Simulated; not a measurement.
# SrCl2: response to strain

Aim: deform SrCl2 (zz strain of -1 %) and compute stress, forces and field gradients with LAPW, PAW and all-electron datasets made for the crystal.

Computed with an electronic-structure code (DFT LDA, scalar-relativistic, unless a step's input says otherwise).

### 1 The system as given

It takes space group Fm-3m (No. 225, cubic). Conventional cell: a = 6.971 Å, b = 6.971 Å, c = 6.971 Å, α = 90.00°, β = 90.00°, γ = 90.00°. Around Sr (site symmetry m-3m) lie 8 Cl at 3.02 Å. Cl (site symmetry -43m) has 4 Sr at 3.02 Å in its first shell of neighbours.

Coordinates:

```
Sr Cl
1.0
     0.00000    3.48550    3.48550
     3.48550    0.00000    3.48550
     3.48550    3.48550    0.00000
Sr Cl
1 2
Direct
  0.00000 0.00000 0.00000
  0.25000 0.25000 0.25000
  0.75000 0.75000 0.75000
```

Atoms are numbered in the order of the input: Sr1, Cl2, Cl3.

### 2 After the deformation

Space group Fm-3m before, I4/mmm after.

### 3 LAPW, all electrons

Input file input.yaml:

```yaml
crystal:
  lattice:
    - [0.0, 3.4855, 3.450645]
    - [3.4855, 0.0, 3.450645]
    - [3.4855, 3.4855, 0.0]
  atoms:
    - { symbol: Sr, position: [0.0, 0.0, 0.0] }
    - { symbol: Cl, position: [0.25, 0.25, 0.25] }
    - { symbol: Cl, position: [0.75, 0.75, 0.75] }
kpoints:
  mp_grid: { grid: [8, 8, 8] }
  band_path:
    path:
      - [0.0, 0.0, 0.0]
      - [0.0, 0.5, 0.5]
      - [0.25, 0.75, 0.5]
      - [0.0, 0.5, 0.0]
      - [0.0, 0.0, 0.0]
      - [0.5, 0.5, 0.0]
      - [0.3775380063, 0.6224619937, 0.0]
      - [-0.3775380063, 0.3775380063, 0.0]
      - [0.0, 0.0, 0.0]
    npoints: 5
scf:
  occupations: { method: fermi_dirac, width: 0.01 }
hamiltonian:
  xc: lda
  pseudopotentials: { kind: all_electron, lapw: { basis_error: 0.001 } }
output:
  forces: true
  stress: true
  eigenvalues: true
```

Launch:

```sh
$ dft run input.yaml --threads 1 --pin off --max-ram 4096MiB --backend cpu --events-out ev --progress --plain --runs-dir out
```

Standard output, cut to the lines that bear on the results:

```text
LAPW: plane waves up to 6.405 Å⁻¹, error target 1.0e-3 eV per atom; small_component_spin mean_spin; Cl in spheres of 1.463 Å, 15 of its electrons in bands, Dirac shells []; Sr in spheres of 1.546 Å, 26 of its electrons in bands, Dirac shells []
[...]
Pseudopotentials: kind: all_electron
Pseudopotential: Sr, LAPW, valence charge 26, Koelling and Harmon's equation, gaussian nucleus
Pseudopotential: Cl, LAPW, valence charge 15, Koelling and Harmon's equation, gaussian nucleus
Functional definition: SPW92
[...]
Crystal: 3 atoms, lattice volume = 83.842 Å³
Basis set: ecut = 156.2876582594621 eV, 339 PW (Γ), FFT grids on a1, a2, −a2+a3, exchange–correlation at level 2
Bands: 34, of which v1, the nominal top of the filled ones, is band 28 counted from 1 (27 counted from 0)
Symmetry: 16 space group operations
Space group: I4/mmm (ITA 139), of the structure as read, at distance tolerance 4.4e-5 Å
k-points: 59 of 512
[...]
SCF iter   1: F=—  HF=-111472.607811 eV  |F-HF|=—  |Δ(HF+E_count)|=         —  Δρ=1.84e-2  dr2=5.51e-1  ethr=9.85e-4  ⟨swp⟩=2.3  Hψ=12076  notcnv=0
[...]
the basis was enlarged: its passes take 37.6 KiB over the memory plan, 1 of 1 planned eigensolver slots
[...]
SCF iter   8: F=-111472.302072 eV  HF=-111472.302072 eV  |F-HF|=5.36e-9  |Δ(HF+E_count)|=   1.34e-6  Δρ=3.71e-6  dr2=2.72e-8  ethr=1.99e-9  ⟨swp⟩=3.0  Hψ=6240  notcnv=0
[...]
NSCF: frozen V_eff on 41 k-points
SCF converged after 8 iterations
Free energy (F): -111472.302072 eV
[...]
E sigma→0 (E₀):  -111472.302072 eV
Fermi energy:    6.388597 eV
[...]
--- Forces (eV/Å), atoms counted from 1 ---
  atom   1  Sr     0.00000000     0.00000000    -0.00000000
  atom   2  Cl     0.00000000     0.00000000     0.00000000
  atom   3  Cl    -0.00000000    -0.00000000     0.00000000
[...]
--- Stress (GPa, compression-positive) ---
       -2.619817       0.000000       0.000000
        0.000000      -2.619817       0.000000
        0.000000       0.000000      -2.105412
  P = ⅓ Tr σ = -2.4483 GPa (-24.483 kbar)
--- Band table (eV; the first three rows and the last of 59) ---
[...]
```

Run time: 22 s. Hardware: 1 thread of Arm Neoverse V2, shared host; peak memory 0.38 GiB.

Read from it: pressure -2.45 GPa; gap 4.88 eV, indirect from M to Γ.

### 4 PAW with frozen cores

Input file input.yaml:

```yaml
crystal:
  lattice:
    - [0.0, 3.4855, 3.450645]
    - [3.4855, 0.0, 3.450645]
    - [3.4855, 3.4855, 0.0]
  atoms:
    - { symbol: Sr, position: [0.0, 0.0, 0.0] }
    - { symbol: Cl, position: [0.25, 0.25, 0.25] }
    - { symbol: Cl, position: [0.75, 0.75, 0.75] }
kpoints:
  mp_grid: { grid: [8, 8, 8] }
scf:
  occupations: { method: fermi_dirac, width: 0.01 }
hamiltonian:
  xc: lda
  pseudopotentials: { kind: paw }
output:
  forces: true
  stress: true
  eigenvalues: true
  efg: { contact_densities: true }
```

Launch:

```sh
$ dft run input.yaml --threads 1 --pin off --max-ram 4096MiB --backend cpu --events-out ev --progress --plain --runs-dir out
```

Standard output, cut to the lines that bear on the results:

```text
Sr: output.efg is read without spin–orbit coupling, which moves field gradients at and beside such atoms by some per cent and up to a factor of two; PAW files take it under magnetization.noncollinear and magnetization.spin_orbit
[...]
Pseudopotentials: kind: paw
Pseudopotential: Sr, paw, valence charge 10, recommended cutoff 420 eV (normal)
Pseudopotential: Cl, paw, valence charge 7, recommended cutoff 420 eV (normal)
[... 1 set-up line as earlier in the session ...]
[...]
Crystal: 3 atoms, lattice volume = 83.842 Å³
Basis set: ecut = 420 eV, 1639 PW (Γ)
Bands: 16, of which v1, the nominal top of the filled ones, is band 12 counted from 1 (11 counted from 0)
[... 2 set-up lines as earlier in the session ...]
k-points: 59 of 512
[...]
--- Stress (GPa, compression-positive) ---
       -2.623534       0.000000       0.000000
        0.000000      -2.623534       0.000000
        0.000000       0.000000      -2.108977
  P = ⅓ Tr σ = -2.4520 GPa (-24.520 kbar)
--- PAW observables at the nuclei: V_zz in 10²¹ V/m², potentials from the cell's mean, atoms counted from 1 ---
  atom   1  Sr V_zz =    +0.185426   η = 0.0000   by run symmetry: allowed
            electrostatic potential = -5505.780731 V   contact ρ = 399262.863505 e/Å³
  atom   2  Cl V_zz =    -0.316711   η = 0.0000   by run symmetry: allowed
            electrostatic potential = -1775.029037 V   contact ρ = 23904.350395 e/Å³
  atom   3  Cl V_zz =    -0.316711   η = 0.0000   by run symmetry: allowed
            electrostatic potential = -1775.029037 V   contact ρ = 23904.350395 e/Å³
--- Band table (eV; the first three rows and the last of 59) ---
  k-point 0: bands = ["-29.7158", "-11.7504", "-11.7487", "-11.7487", "-10.3217", "-9.4175", "0.7270", "0.7586", "0.7586", "2.5988", "2.5988", "2.6778", "7.8990", "8.7656", "8.8391", "11.6142"]
[...]
```

Run time: 5.4 s. Hardware: 1 thread of Arm Neoverse V2, shared host; peak memory 0.37 GiB.

This run gives: pressure -2.45 GPa; gap on the k mesh 4.88 eV; Vzz Sr1 0.19 (η = 0.00), Cl2 -0.32 (η = 0.00) (10²¹ V/m²).

### 5 All-electron PAW on datasets made for the crystal

input.yaml, as its differences from that of step 4:

```diff
@@ -15,3 +15,3 @@
   xc: lda
-  pseudopotentials: { kind: paw }
+  pseudopotentials: { kind: all_electron, datasets: crystal }
 output:
```

Launch:

```sh
$ dft run input.yaml --threads 1 --pin off --max-ram 4096MiB --backend cpu --events-out ev --progress --plain --runs-dir out
```

Standard output, cut to the lines that bear on the results:

```text
[...]
Sr: output.efg is read without spin–orbit coupling, which moves field gradients at and beside such atoms by some per cent and up to a factor of two; PAW files take it under magnetization.noncollinear and magnetization.spin_orbit
[...]
[... 1 set-up line as earlier in the session ...]
Pseudopotential: Sr, paw, valence charge 10, recommended cutoff 240 eV (normal), Koelling and Harmon's equation, gaussian nucleus
Pseudopotential: Cl, paw, valence charge 7, recommended cutoff 240 eV (normal), Koelling and Harmon's equation, gaussian nucleus
[... 1 set-up line as earlier in the session ...]
[...]
Crystal: 3 atoms, lattice volume = 83.842 Å³
Basis set: ecut = 240 eV, 725 PW (Γ)
Bands: 16, of which v1, the nominal top of the filled ones, is band 12 counted from 1 (11 counted from 0)
[... 2 set-up lines as earlier in the session ...]
[...]
--- Stress (GPa, compression-positive) ---
       -2.619658       0.000000       0.000000
        0.000000      -2.619658      -0.000000
        0.000000       0.000000      -2.105151
  P = ⅓ Tr σ = -2.4482 GPa (-24.482 kbar)
--- PAW observables at the nuclei: V_zz in 10²¹ V/m², potentials from the cell's mean, atoms counted from 1 ---
  atom   1  Sr V_zz =    +0.184502   η = 0.0000   by run symmetry: allowed
            electrostatic potential = -5501.703960 V   contact ρ = 399325.098199 e/Å³
  atom   2  Cl V_zz =    -0.317248   η = 0.0000   by run symmetry: allowed
            electrostatic potential = -1771.781608 V   contact ρ = 23928.760898 e/Å³
  atom   3  Cl V_zz =    -0.317248   η = 0.0000   by run symmetry: allowed
            electrostatic potential = -1771.781608 V   contact ρ = 23928.760898 e/Å³
--- Band table (eV; the first three rows and the last of 59) ---
  k-point 0: bands = ["-28.7821", "-10.8184", "-10.8167", "-10.8167", "-9.3867", "-8.4820", "1.6565", "1.6882", "1.6882", "3.5285", "3.5285", "3.6075", "8.8302", "9.6951"]
[...]
```

It took 7.1 s on 1 thread of Arm Neoverse V2, shared host; peak memory 0.44 GiB.

Read from it: pressure -2.45 GPa; gap on the k mesh 4.88 eV; Vzz Sr1 0.18 (η = 0.00), Cl2 -0.32 (η = 0.00) (10²¹ V/m²).

### 6 Stress and forces compared

Stress (GPa, compression positive):

```tsv
method	xx	yy	zz	yz	xz	xy
LAPW	-2.62	-2.62	-2.11	0.00	0.00	0.00
PAW	-2.62	-2.62	-2.11	0.00	0.00	0.00
crystal datasets	-2.62	-2.62	-2.11	0.00	0.00	0.00
```

| method | pressure (GPa) | gap on the k mesh (eV) | Vzz Sr1 (10²¹ V/m²) | Vzz Cl2 (10²¹ V/m²) | SCF cycles, by the record's count |
| --- | --- | --- | --- | --- | --- |
| LAPW | -2.45 | 4.88 | – | – | 8 |
| PAW | -2.45 | 4.88 | 0.19 | -0.32 | 6 |
| crystal datasets | -2.45 | 4.88 | 0.18 | -0.32 | 7 |

### 7 What came out

| quantity | value |
| --- | --- |
| pressure | LAPW -2.45, PAW -2.45, crystal datasets -2.45 GPa |
| largest shear or deviatoric stress (LAPW) | 0.34 GPa |

What this shows: The largest part of the stress beyond the pressure is 0.34 GPa in size, in the zz component; the atoms are carried along and not relaxed. No run of the undeformed cell stands beside it, so pressure and stress hold what the given cell had before the change, as far as its symmetry allows. PAW: stress within 0.01 GPa of LAPW. Crystal datasets: stress within 0.01 GPa of LAPW.
